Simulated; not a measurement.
**Bi2Te3: relaxing cell and atoms**

The task, for Bi2Te3: 2 runs in a chain (relaxing cell and atoms).

Method: DFT PBEsol, scalar-relativistic, plane waves, PAW.

## Step 1: The structure to begin with

The structure is trigonal, space group R-3m (No. 166). The conventional cell has a = 4.254 Å, b = 4.254 Å, c = 29.582 Å, α = 90.00°, β = 90.00°, γ = 120.00°. Around Bi (site symmetry 3m) lie 6 Te at 2.98 to 3.15 Å. Te (site symmetry -3m) is surrounded by 6 Bi at 3.15 Å. Around Te (site symmetry 3m) lie 3 Bi at 2.98 Å.

Coordinates:

```
Bi Te
1.0
     2.12721    1.22815    9.86070
    -2.12721    1.22815    9.86070
     0.00000   -2.45629    9.86070
Bi Te
2 3
Cartesian
  0.0000 0.0000 11.8328
  0.0000 0.0000 17.7493
  0.0000 0.0000 0.0000
  0.0000 0.0000 6.1974
  0.0000 0.0000 23.3846
```

The structure rests on an entry of the Crystallography Open Database; cell or positions may have been set otherwise for this series.

## Step 2: Cell and atoms relaxed at 8 GPa

File input.yaml:

```yaml
crystal:
  lattice:
    - [2.12721, 1.2281452661, 9.8606966667]
    - [-2.12721, 1.2281452661, 9.8606966667]
    - [0.0, -2.4562905323, 9.8606966667]
  atoms:
    - { symbol: Bi, position: [0.4, 0.4, 0.4] }
    - { symbol: Bi, position: [0.6, 0.6, 0.6] }
    - { symbol: Te, position: [0.0, 0.0, 0.0] }
    - { symbol: Te, position: [0.2095, 0.2095, 0.2095] }
    - { symbol: Te, position: [0.7905, 0.7905, 0.7905] }
scf:
  occupations: { method: gaussian, width: 0.05 }
output:
  forces: true
  stress: true
  eigenvalues: true
  write_density: true
  write_potential: true
  elf: true
  volumetric_format: npy
hamiltonian:
  xc: pbesol
basis:
  ecutwfc: 420
kpoints:
  mp_grid: { grid: [8, 8, 8] }
relax:
  f_tol: 0.003
  max_steps: 60
  cell: { stress_tol: 0.03, p_target: 8 }
```

The run is started by

```sh
$ dft run input.yaml --threads 4 --pin off --max-ram 10240MiB --backend cpu --events-out ev --progress --plain --runs-dir out
```

The program printed:

```text
Warning: RAYON_NUM_THREADS=4 ignored (pool sized by the plan → 4); use --threads N
basis.fft_grid_basis auto: the FFT boxes are laid along the combinations [[1, -1, 0], [0, 1, 0], [0, -1, 1]] of the cell's own vectors, 4.254, 10.162 and 4.254 Å long. The dense box has 30×72×30 points. Along the cell's own vectors, as sized, it would have 72×72×72, 5.76 times as many. Of the 12 symmetry operations that the crystal satisfies within crystal.symmetry.tolerance (time reversal apart; of a slab, those that keep its plane) the dense box along the cell's own vectors carries 12, and the one as laid loses 8 of those. basis.fft_grid_basis: typed keeps the cell's own vectors: state it where this run's energies or levels are differenced outside the engine with another run's, or held beside a run that keeps those vectors. Those combinations have planes normal to reciprocal vector 3, as the cell's own vectors have. Each planar average written beside output.write_density, output.write_potential has a row for each plane of the box: 30. The volumetric files lie along those combinations, not along the cell's own vectors: a cube or XSF file states them, and fields.json those of NumPy files.
Engine: dft, x86_64-unknown-linux-gnu
Pseudopotentials: kind: paw
Pseudopotential: Bi, paw, valence charge 15, recommended cutoff 420 eV (normal), Bi.paw
Pseudopotential: Te, paw, valence charge 16, recommended cutoff 420 eV (normal), Te.paw
Functional definition: PBEsol
  exchange = pbesol_x
  correlation = pbesol_c
Crystal: 5 atoms, lattice volume = 154.568 Å³
Basis set: ecut = 420 eV, 3009 PW (Γ), FFT grids on a1−a2, a2, −a2+a3, exchange–correlation on 60×144×60 points (8 copies of the dense FFT grid, shifted against one another)
Bands: 47, of which v1, the nominal top of the filled ones, is band 39 counted from 1 (38 counted from 0)
Symmetry: 12 space group operations
Space group: R-3m (ITA 166), of the structure as read, at distance tolerance 5.4e-5 Å
k-points: 65 of 512
Non-local potential: Bi, projectors of the file, l = 0: 2, l = 1: 2, l = 2: 2, l = 3: 2
Non-local potential: Te, projectors of the file, l = 0: 2, l = 1: 2, l = 2: 2, l = 3: 2
PAW form: soft (Blöchl's): semilocal exchange-correlation on the pseudo side does not see the compensation charge
PAW frozen core: Bi, regenerated for the run's functional, and the local potential with it (the file was generated under x = pbe(κ = 0.804, μ = 0.2195149727645171), c = pbe(β = 0.06672455060314922))
PAW frozen core: Te, regenerated for the run's functional, and the local potential with it (the file was generated under x = pbe(κ = 0.804, μ = 0.2195149727645171), c = pbe(β = 0.06672455060314922))
PAW one-centre angular grid: Bi, 590 points (default); XC on 64 Gauss nodes
PAW one-centre angular grid: Te, 590 points (default); XC on 64 Gauss nodes
Initial density: superposition of atomic densities (neutral atoms: chi_scale 0, normalization atom), corrected by the library's trained network
Initial wavefunctions: pseudopotential atomic-orbital guess
Functional: x = pbesol(κ = 0.804, μ = 0.12345679012345678), c = pbesol(β = 0.046)
SCF iter   1: F=—  HF=-45189.472044 eV  |F-HF|=—  |Δ(HF+E_count)|=         —  Δρ=1.91e-3  dr2=7.51e-3  ethr=1.77e-3  ⟨swp⟩=9.4  Hψ=13610  notcnv=0  defer=13
preconditioner: auto → Resta (q_TF=auto, 2.434 Å⁻¹)  ε∞=4.2  [insulator: Δε(μ)=0.169 eV  Ē_g=8.810 eV  σ=0.050 eV  W_gap=0.98  n_scr=42 (ndim 8)  ℏωp=15.8 eV  f_vac=0.008  D(μ)=0.01/eV (n_scr^D=0)  ε∞_Penn≈4.2]
SCF iter   2: F=—  HF=-45189.466786 eV  |F-HF|=—  |Δ(HF+E_count)|=   5.26e-3  Δρ=1.28e-3  dr2=2.89e-3  ethr=9.63e-6  ⟨swp⟩=2.2  Hψ=6466  notcnv=0  defer=50
SCF iter   3: F=—  HF=-45189.466543 eV  |F-HF|=—  |Δ(HF+E_count)|=   2.42e-4  Δρ=6.09e-4  dr2=5.76e-4  ethr=3.71e-6  ⟨swp⟩=2.0  Hψ=5463  notcnv=0  defer=50
SCF iter   4: F=—  HF=-45189.466177 eV  |F-HF|=—  |Δ(HF+E_count)|=   3.66e-4  Δρ=2.31e-4  dr2=7.83e-5  ethr=7.39e-7  ⟨swp⟩=2.0  Hψ=5461  notcnv=0  defer=50
SCF iter   5: F=—  HF=-45189.466148 eV  |F-HF|=—  |Δ(HF+E_count)|=   2.85e-5  Δρ=1.31e-4  dr2=2.01e-5  ethr=1.00e-7  ⟨swp⟩=2.0  Hψ=5464  notcnv=0  defer=50
SCF iter   6: F=—  HF=-45189.466132 eV  |F-HF|=—  |Δ(HF+E_count)|=   1.60e-5  Δρ=4.14e-5  dr2=2.34e-6  ethr=2.57e-8  ⟨swp⟩=2.0  Hψ=5463  notcnv=0  defer=50
SCF iter   7: F=-45189.466131 eV  HF=-45189.466131 eV  |F-HF|=1.87e-8  |Δ(HF+E_count)|=   1.39e-6  Δρ=5.91e-6  dr2=5.75e-8  ethr=1.28e-10  ⟨swp⟩=14.1  Hψ=26327  notcnv=0
SCF 1 converged in 7 iterations: F = -45189.466131 eV  dr2 = 5.75e-8
relax step   1: F+E_penalty+E_count = -45189.46613081 eV  Δ(F+E_penalty+E_count) = +0.000e0 eV  max|allowed force component| = 5.075e-1 eV/Å  Δτ_max = 0.0000 Å  P = +5.123 GPa  Ω = 154.568 Å³  (7 SCF iters, dr2 threshold 1.00e-7 eV, accepted)
Crystal: 5 atoms, lattice volume = 138.346 Å³
Basis set: ecut = 420 eV, 2715 PW (Γ), FFT grids on a1−a2, a2, −a2+a3, exchange–correlation on 60×144×60 points (8 copies of the dense FFT grid, shifted against one another)
Initial density: handed on by an earlier stage of this run
Initial wavefunctions: those handed on with the density
iter 1 solved again at ethr=7.65e-5 eV; its pass at ethr=3.10e-3 eV (dr2=5.97e-2 eV) is discarded
SCF iter   1: F=—  HF=-45188.700968 eV  |F-HF|=—  |Δ(HF+E_count)|=         —  Δρ=4.98e-3  dr2=5.97e-2  ethr=7.65e-5  ⟨swp⟩=2.3  Hψ=17358  notcnv=0
preconditioner: auto → Resta (q_TF=auto, 2.480 Å⁻¹)  ε∞=4.3  [insulator: Δε(μ)=0.083 eV  Ē_g=9.203 eV  σ=0.050 eV  W_gap=0.58  n_scr=36 (ndim 8)  ℏωp=16.7 eV  f_vac=0.000  D(μ)=0.76/eV (n_scr^D=2)  ε∞_Penn≈4.3]
SCF iter   2: F=—  HF=-45188.691204 eV  |F-HF|=—  |Δ(HF+E_count)|=   9.76e-3  Δρ=2.58e-3  dr2=1.23e-2  ethr=7.65e-5  ⟨swp⟩=2.1  Hψ=3706  notcnv=0
preconditioner: auto → Kerker (q_TF=auto, 2.480 Å⁻¹)  [metal: Δε(μ)=0.028 eV  Ē_g=9.206 eV  σ=0.050 eV  W_gap=0.30  n_scr=36 (ndim 8)  ℏωp=16.7 eV  f_vac=0.000  D(μ)=0.69/eV (n_scr^D=2)]
SCF iter   3: F=—  HF=-45188.689379 eV  |F-HF|=—  |Δ(HF+E_count)|=   1.82e-3  Δρ=7.12e-4  dr2=1.74e-3  ethr=1.58e-5  ⟨swp⟩=2.4  Hψ=4434  notcnv=0
SCF iter   4: F=—  HF=-45188.689204 eV  |F-HF|=—  |Δ(HF+E_count)|=   1.75e-4  Δρ=2.02e-4  dr2=2.94e-4  ethr=2.23e-6  ⟨swp⟩=1.4  Hψ=3102  notcnv=0
SCF iter   5: F=—  HF=-45188.689170 eV  |F-HF|=—  |Δ(HF+E_count)|=   3.39e-5  Δρ=6.18e-5  dr2=2.07e-5  ethr=3.77e-7  ⟨swp⟩=2.0  Hψ=3582  notcnv=0
SCF iter   6: F=—  HF=-45188.689168 eV  |F-HF|=—  |Δ(HF+E_count)|=   2.04e-6  Δρ=2.64e-5  dr2=3.87e-6  ethr=2.65e-8  ⟨swp⟩=2.7  Hψ=5678  notcnv=0
SCF iter   7: F=-45188.689167 eV  HF=-45188.689167 eV  |F-HF|=1.58e-7  |Δ(HF+E_count)|=   4.99e-7  Δρ=9.27e-6  dr2=3.18e-7  ethr=6.41e-10  ⟨swp⟩=10.9  Hψ=26283  notcnv=0
SCF 2 converged in 7 iterations: F = -45188.689167 eV  dr2 = 3.18e-7
relax step   2: F+E_penalty+E_count = -45188.68916721 eV  Δ(F+E_penalty+E_count) = +7.770e-1 eV  max|allowed force component| = 1.946e-1 eV/Å  Δτ_max = 0.1801 Å  P = +12.672 GPa  Ω = 138.346 Å³  energy of the carried Pulay correction = +3.386e-3 eV  (7 SCF iters, dr2 threshold 5.00e-7 eV, accepted)
Crystal: 5 atoms, lattice volume = 147.047 Å³
Basis set: ecut = 420 eV, 2817 PW (Γ), FFT grids on a1−a2, a2, −a2+a3, exchange–correlation on 60×144×60 points (8 copies of the dense FFT grid, shifted against one another)
iter 1 solved again at ethr=2.43e-5 eV; its pass at ethr=3.10e-3 eV (dr2=1.89e-2 eV) is discarded
SCF iter   1: F=—  HF=-45189.239635 eV  |F-HF|=—  |Δ(HF+E_count)|=         —  Δρ=2.30e-3  dr2=1.79e-2  ethr=2.43e-5  ⟨swp⟩=2.3  Hψ=17119  notcnv=0
preconditioner: auto → Resta (q_TF=auto, 2.455 Å⁻¹)  ε∞=4.3  [insulator: Δε(μ)=0.094 eV  Ē_g=8.967 eV  σ=0.050 eV  W_gap=0.80  n_scr=42 (ndim 8)  ℏωp=16.2 eV  f_vac=0.003  D(μ)=0.06/eV (n_scr^D=0)  ε∞_Penn≈4.3]
SCF iter   2: F=—  HF=-45189.237026 eV  |F-HF|=—  |Δ(HF+E_count)|=   2.61e-3  Δρ=1.27e-3  dr2=3.98e-3  ethr=2.29e-5  ⟨swp⟩=1.2  Hψ=3067  notcnv=0
SCF iter   3: F=—  HF=-45189.236395 eV  |F-HF|=—  |Δ(HF+E_count)|=   6.31e-4  Δρ=2.93e-4  dr2=1.81e-4  ethr=5.11e-6  ⟨swp⟩=2.0  Hψ=3551  notcnv=0
SCF iter   4: F=—  HF=-45189.236396 eV  |F-HF|=—  |Δ(HF+E_count)|=   8.58e-7  Δρ=6.36e-5  dr2=8.74e-6  ethr=2.32e-7  ⟨swp⟩=2.2  Hψ=4373  notcnv=0
SCF iter   5: F=—  HF=-45189.236398 eV  |F-HF|=—  |Δ(HF+E_count)|=   2.83e-6  Δρ=1.59e-5  dr2=5.90e-7  ethr=1.12e-8  ⟨swp⟩=2.3  Hψ=5186  notcnv=0
SCF iter   6: F=-45189.236399 eV  HF=-45189.236399 eV  |F-HF|=1.08e-9  |Δ(HF+E_count)|=   2.47e-7  Δρ=3.62e-6  dr2=2.76e-8  ethr=6.41e-10  ⟨swp⟩=12.3  Hψ=25909  notcnv=0
SCF 3 converged in 6 iterations: F = -45189.236399 eV  dr2 = 2.76e-8
relax step   3: F+E_penalty+E_count = -45189.23639859 eV  Δ(F+E_penalty+E_count) = -5.472e-1 eV  max|allowed force component| = 1.058e-1 eV/Å  Δτ_max = 0.0695 Å  P = +7.688 GPa  Ω = 147.047 Å³  energy of the carried Pulay correction = +1.525e-3 eV  (6 SCF iters, dr2 threshold 5.00e-7 eV, accepted)
[... 13 lines left out ...]
relax step   4: F+E_penalty+E_count = -45189.20539078 eV  Δ(F+E_penalty+E_count) = +3.101e-2 eV  max|allowed force component| = 3.673e-2 eV/Å  Δτ_max = 0.0184 Å  P = +7.988 GPa  Ω = 146.335 Å³  energy of the carried Pulay correction = +1.673e-3 eV  (6 SCF iters, dr2 threshold 5.00e-7 eV, accepted)
[... 13 lines left out ...]
relax step   5: F+E_penalty+E_count = -45189.20474623 eV  Δ(F+E_penalty+E_count) = +6.446e-4 eV  max|allowed force component| = 3.369e-2 eV/Å  Δτ_max = 0.0096 Å  P = +7.913 GPa  Ω = 146.317 Å³  energy of the carried Pulay correction = +1.677e-3 eV  (6 SCF iters, dr2 threshold 8.43e-8 eV, accepted)
[... 12 lines left out ...]
relax step   6: F+E_penalty+E_count = -45189.20181831 eV  Δ(F+E_penalty+E_count) = +2.928e-3 eV  max|allowed force component| = 1.214e-3 eV/Å  Δτ_max = 0.0029 Å  P = +8.000 GPa  Ω = 146.255 Å³  energy of the carried Pulay correction = +1.689e-3 eV  (6 SCF iters, dr2 threshold 7.09e-8 eV, accepted)
Initial wavefunctions: pseudopotential atomic-orbital guess (no wavefunctions were taken with the density)
iter 1 solved again at ethr=2.79e-7 eV; its pass at ethr=3.10e-3 eV (dr2=2.17e-4 eV) is discarded
SCF iter   1: F=—  HF=-45189.200086 eV  |F-HF|=—  |Δ(HF+E_count)|=         —  Δρ=6.36e-5  dr2=1.03e-6  ethr=2.79e-7  ⟨swp⟩=3.9  Hψ=21936  notcnv=0
preconditioner: auto → Resta (q_TF=auto, 2.457 Å⁻¹)  ε∞=4.3  [insulator: Δε(μ)=0.127 eV  Ē_g=8.983 eV  σ=0.050 eV  W_gap=0.92  n_scr=42 (ndim 8)  ℏωp=16.2 eV  f_vac=0.002  D(μ)=0.03/eV (n_scr^D=0)  ε∞_Penn≈4.3]
SCF iter   2: F=—  HF=-45189.200081 eV  |F-HF|=—  |Δ(HF+E_count)|=   4.96e-6  Δρ=3.22e-5  dr2=2.56e-7  ethr=1.32e-9  ⟨swp⟩=2.4  Hψ=5606  notcnv=0
SCF iter   3: F=—  HF=-45189.200081 eV  |F-HF|=—  |Δ(HF+E_count)|=   1.25e-7  Δρ=4.56e-6  dr2=1.02e-8  ethr=3.28e-10  ⟨swp⟩=2.0  Hψ=5480  notcnv=0
SCF iter   4: F=—  HF=-45189.200081 eV  |F-HF|=—  |Δ(HF+E_count)|=   1.02e-9  Δρ=4.31e-7  dr2=1.25e-10  ethr=1.31e-11  ⟨swp⟩=2.0  Hψ=5592  notcnv=0
iter 5 did not close the SCF: its close was put off for the readings that it lacked (scf_convergence_deferred on its scf_iter line)
SCF iter   5: F=-45189.200081 eV  HF=-45189.200081 eV  |F-HF|=0.00e0  |Δ(HF+E_count)|=  2.18e-10  Δρ=7.58e-8  dr2=3.93e-12  ethr=1.00e-12  ⟨swp⟩=2.0  Hψ=5343  notcnv=0
SCF iter   6: F=-45189.200081 eV  HF=-45189.200081 eV  |F-HF|=1.46e-11  |Δ(HF+E_count)|=    0.00e0  Δρ=1.77e-8  dr2=5.13e-13  ethr=1.00e-12  ⟨swp⟩=5.5  Hψ=14198  notcnv=0
SCF 7 converged in 6 iterations: F = -45189.200081 eV  dr2 = 5.13e-13
relax step   7: F+E_penalty+E_count = -45189.20008095 eV  Δ(F+E_penalty+E_count) = +1.737e-3 eV  max|allowed force component| = 1.178e-3 eV/Å  Δτ_max = 0.0000 Å  P = +8.000 GPa  Ω = 146.255 Å³  stress off target by 2.50e-3 GPa  SCF on the basis re-selected at this cell (its energy is not comparable with the rows above)  (6 SCF iters)
basis re-selected at this cell: Δ(F+E_penalty+E_count) = +1.737e-3 eV, ΔP = +0.000 GPa vs the last step (what re-selecting the basis moved, of the pressure what is left beyond the Pulay correction that the steps carried, after the strain that the cell walked since its last selection, with what the two solves' SCF thresholds leave and, on support functions, any second-order correction that the steps lacked; it is no measure of the basis error at this ecutwfc). This SCF's stress stands 2.50e-3 GPa from its target on what of the cell is left free (relax.cell.stress_tol is 3.00e-2 GPa) and its largest allowed force component is 1.18e-3 eV/Å (relax.f_tol is 3.00e-3 eV/Å): within both
SCF converged after 6 iterations
Free energy (F): -45189.200081 eV
Harris-Foulkes:  -45189.200081 eV  (|F-HF|=1.46e-11)
Internal energy: -45189.200043 eV  (E = F + TS)
E sigma→0 (E₀):  -45189.200062 eV
Entropy (-TS):   -0.000037 eV (-0.007 meV/atom)
Fermi energy:    11.887363 eV
--- Per-component energies (eV) ---
  E_band       = -836.008984
  E_kinetic    = 1156.223789
  E_local      = -6188.249298  (includes V_loc(G=0)·N_el)
  E_nonlocal   = 203.096178
  E_hartree    = 3157.759983
  E_xc         = -677.034144
  E_vxc        = -608.892903  (∫ρ·V_xc dr)
  E_paw        = -34772.081055  (= ΣΔE_a)
  E_vpaw       = -1713.705222  (= ΣTr[D̂ρ^β])
  E_aug_tail   = -0.001504  (compensation charges beyond the density's cutoff)
  E_ewald      = -8070.217942
  E_core_change = 1.303950  (= ΣΔE_core)
  E_smearing   = -0.000037  (= −TS)
  E_closure    = -0.000000  (closes the sum)
  Σ components = -45189.200081   (vs F -45189.200081, Δ=0.00e0)
--- Forces (eV/Å), atoms counted from 1 ---
  atom   1  Bi     0.00000000     0.00000000    -0.00117774
  atom   2  Bi    -0.00000000    -0.00000000     0.00117774
  atom   3  Te     0.00000000     0.00000000     0.00000000
  atom   4  Te     0.00000000     0.00000000    -0.00057526
  atom   5  Te     0.00000000    -0.00000000     0.00057526
  max |Σ_I F_I| component: 1.16e-18 eV/Å
--- Stress (GPa, compression-positive) ---
        7.998902       0.000000       0.000000
        0.000000       7.998902      -0.000000
        0.000000      -0.000000       8.002498
  P = ⅓ Tr σ = 8.0001 GPa (80.001 kbar)
--- Band table (eV; the first three rows and the last of 65) ---
  k-point 0: bands = ["-25.4075", "-25.4075", "-25.3985", "-25.3878", "-25.3842", "-25.3842", "-25.3707", "-25.3707", "-25.3705", "-25.3705", "-25.2544", "-25.2497", "-25.2497", "-25.2138", "-25.2138", "-11.6377", "-11.6377", "-11.6339", "-11.6339", "-11.6194", "-11.6169", "-11.6112", "-11.6112", "-11.6088", "-11.6088", "-2.7961", "-1.7169", "-0.8650", "2.6313", "2.8937", "9.0460", "9.3005", "9.5233", "9.5233", "9.6579", "9.6579", "10.6845", "10.6845", "11.8330", "12.0240", "12.0373", "12.0373", "13.8696", "13.9397", "13.9397", "15.9810", "16.3516"]
  k-point 1: bands = ["-25.4076", "-25.4069", "-25.3977", "-25.3883", "-25.3843", "-25.3836", "-25.3716", "-25.3711", "-25.3703", "-25.3700", "-25.2543", "-25.2498", "-25.2497", "-25.2138", "-25.2135", "-11.6408", "-11.6366", "-11.6356", "-11.6318", "-11.6175", "-11.6153", "-11.6119", "-11.6101", "-11.6098", "-11.6076", "-2.6332", "-1.5850", "-0.7197", "2.4438", "2.8815", "8.0068", "8.2275", "8.9288", "9.0729", "9.9200", "10.0993", "10.1548", "10.6212", "10.8938", "12.9487", "13.0309", "13.1495", "13.6621", "13.7022", "14.2414", "15.4760", "16.1165"]
  k-point 2: bands = ["-25.4077", "-25.4052", "-25.3958", "-25.3897", "-25.3845", "-25.3820", "-25.3733", "-25.3717", "-25.3703", "-25.3693", "-25.2538", "-25.2501", "-25.2498", "-25.2138", "-25.2126", "-11.6489", "-11.6437", "-11.6324", "-11.6281", "-11.6178", "-11.6141", "-11.6103", "-11.6066", "-11.6056", "-11.6036", "-2.1511", "-1.2188", "-0.3053", "1.8443", "2.6700", "6.9791", "7.2514", "7.6013", "8.3680", "8.9889", "9.1965", "10.4742", "10.7292", "11.0087", "12.6993", "12.9740", "13.0800", "14.3451", "14.3736", "14.8003", "16.0196", "16.8584"]
  k-point 64: bands = ["-25.4075", "-25.4075", "-25.3985", "-25.3878", "-25.3842", "-25.3842", "-25.3707", "-25.3707", "-25.3705", "-25.3705", "-25.2544", "-25.2497", "-25.2497", "-25.2138", "-25.2138", "-11.6377", "-11.6377", "-11.6339", "-11.6339", "-11.6191", "-11.6172", "-11.6112", "-11.6112", "-11.6088", "-11.6088", "-2.5110", "-2.3739", "0.1338", "1.0196", "4.1631", "8.0279", "9.4156", "9.4156", "10.1109", "10.1109", "10.1282", "10.1282", "10.2096", "11.1571", "12.8376", "12.8376", "12.8665", "13.1820", "13.1820", "13.5117", "15.6298", "16.8592"]
--- Relaxed structure (6 steps of the walk, 6 accepted, 1 SCFs on fresh bases) ---
  F+E_penalty+E_count = -45189.20008095 eV   max|allowed force component| = 1.178e-3 eV/Å   (the final SCF, on the basis selected at the relaxed cell)
  cell:  # Å, volume = 146.2555 Å³
    - [2.090266744843501, 1.2068160677971846, 9.663137454031377]
    - [-2.090266744843501, 1.2068160677971846, 9.663137454031377]
    - [-2.24031102554618e-33, -2.413632135643369, 9.663137454025257]
  atoms:
    - { symbol: Bi, position: [0.401211950026831, 0.401211950026831, 0.4012119500268311] }
    - { symbol: Bi, position: [0.5987880499731691, 0.5987880499731691, 0.5987880499731691] }
    - { symbol: Te, position: [-4.984485391690856e-20, -4.984485391690856e-20, -4.9844853913710007e-20] }
    - { symbol: Te, position: [0.20491134474828124, 0.20491134474828124, 0.20491134474828127] }
    - { symbol: Te, position: [0.7950886552517189, 0.7950886552517189, 0.7950886552517189] }
```

Wall time 29 s (4 threads of Intel Xeon 6975P-C (Granite Rapids), shared host); peak memory 0.81 GiB.

Relaxation path:

```
step  energy from step 1 (eV/cell)  largest force component (eV/Å)  pressure (GPa)  volume (Å³)
   1                        0.0000                          0.5075            5.12       154.57
   2                        0.7770                          0.1946           12.67       138.35
   3                        0.2297                          0.1058            7.69       147.05
   4                        0.2607                          0.0367            7.99       146.33
   5                        0.2614                          0.0337            7.91       146.32
   6                        0.2643                          0.0012            8.00       146.26
   7                        0.2660                          0.0012            8.00       146.26
```

Step 1 is the start. Step 7 repeats the geometry before it on a plane-wave basis chosen anew for that cell, so its energy need not be comparable with the rows above.

Lengths and angles in the start's conventional setting:

«Before» is this run's own start.

|  | before | after | change |
| --- | --- | --- | --- |
| a (Å) | 4.254 | 4.181 | -1.7 % |
| b (Å) | 4.254 | 4.181 | -1.7 % |
| c (Å) | 29.582 | 28.989 | -2.0 % |
| volume (Å³/atom) | 30.91 | 29.25 | -5.4 % |
| shortest distance (Å) | 2.982 | 2.984 | +0.1 % |
| space group (0.01 Å) | R-3m | R-3m | same |

Forces and stress were held to the start's 12 operations: a distortion of lower symmetry was not tested.

Axes a, b and c in the maps are those of this run's conventional cell (a, b, c = 4.181, 4.181, 28.989 Å).

Density in a lattice plane of the grid's cell (edges 4.18 and 28.99 Å, at 0.000 of the third edge), which holds Bi and Te.

Values in e/Å³, 12 rows by 6 columns:
```
 0.03  0.06  0.19  0.33  0.18  0.06
 0.45  0.27  0.12  0.10  0.12  0.27
 0.26  0.21  0.19  0.23  0.19  0.21
 0.05  0.08  0.21  0.34  0.21  0.08
 5.42  1.60  0.19  0.10  0.19  1.59
 0.02  0.04  0.12  0.19  0.12  0.04
 5.42  1.59  0.19  0.10  0.19  1.60
 0.05  0.08  0.21  0.34  0.21  0.08
 0.26  0.21  0.19  0.23  0.19  0.21
 0.45  0.27  0.12  0.10  0.12  0.27
 0.03  0.06  0.18  0.33  0.19  0.06
17.53  2.58  0.22  0.07  0.22  2.58
```
Columns run along the first of these edges and rows up along the second, over one cell in 6 and 12 even steps from the bottom left corner. Atoms in the plane (fractional): Bi at (0.00, 0.40), Bi at (0.00, 0.60), Te at (0.00, 0.00), Te at (0.00, 0.20), Te at (0.00, 0.80).

ELF in the same plane.

Ten even steps from ' ' (0.02) to '@' (0.64):
```
%%++--++--++
  ..**%%**..
++::++@@++::
  ++%%  %%++
####==++==##
  ..==**==..
----##@@##--
==++==..==++
----%%@@%%--
    ::==::  
----%%@@%%--
==++==..==++
----##@@##--
  ..==**==..
####==++==##
  ++%%  %%++
++::++@@++::
  ..**%%**..
%%++--++--++
++++@@..@@++
```
Columns run along the first of these edges and rows up along the second, over one cell in 6 and 20 even steps from the bottom left corner. Atoms in the plane (fractional): Bi at (0.00, 0.40), Bi at (0.00, 0.60), Te at (0.00, 0.00), Te at (0.00, 0.20), Te at (0.00, 0.80).

Both are smooth fields of the valence electrons: close to the nuclei they are not physical.

The highest ELF values outside the cores: 0.64 beside Te, off the lines to its neighbours, 1.3 Å from Te; 0.64 on the Te–Bi line, 1.3 Å from Te.

(Part 1 of 2 ends here.)
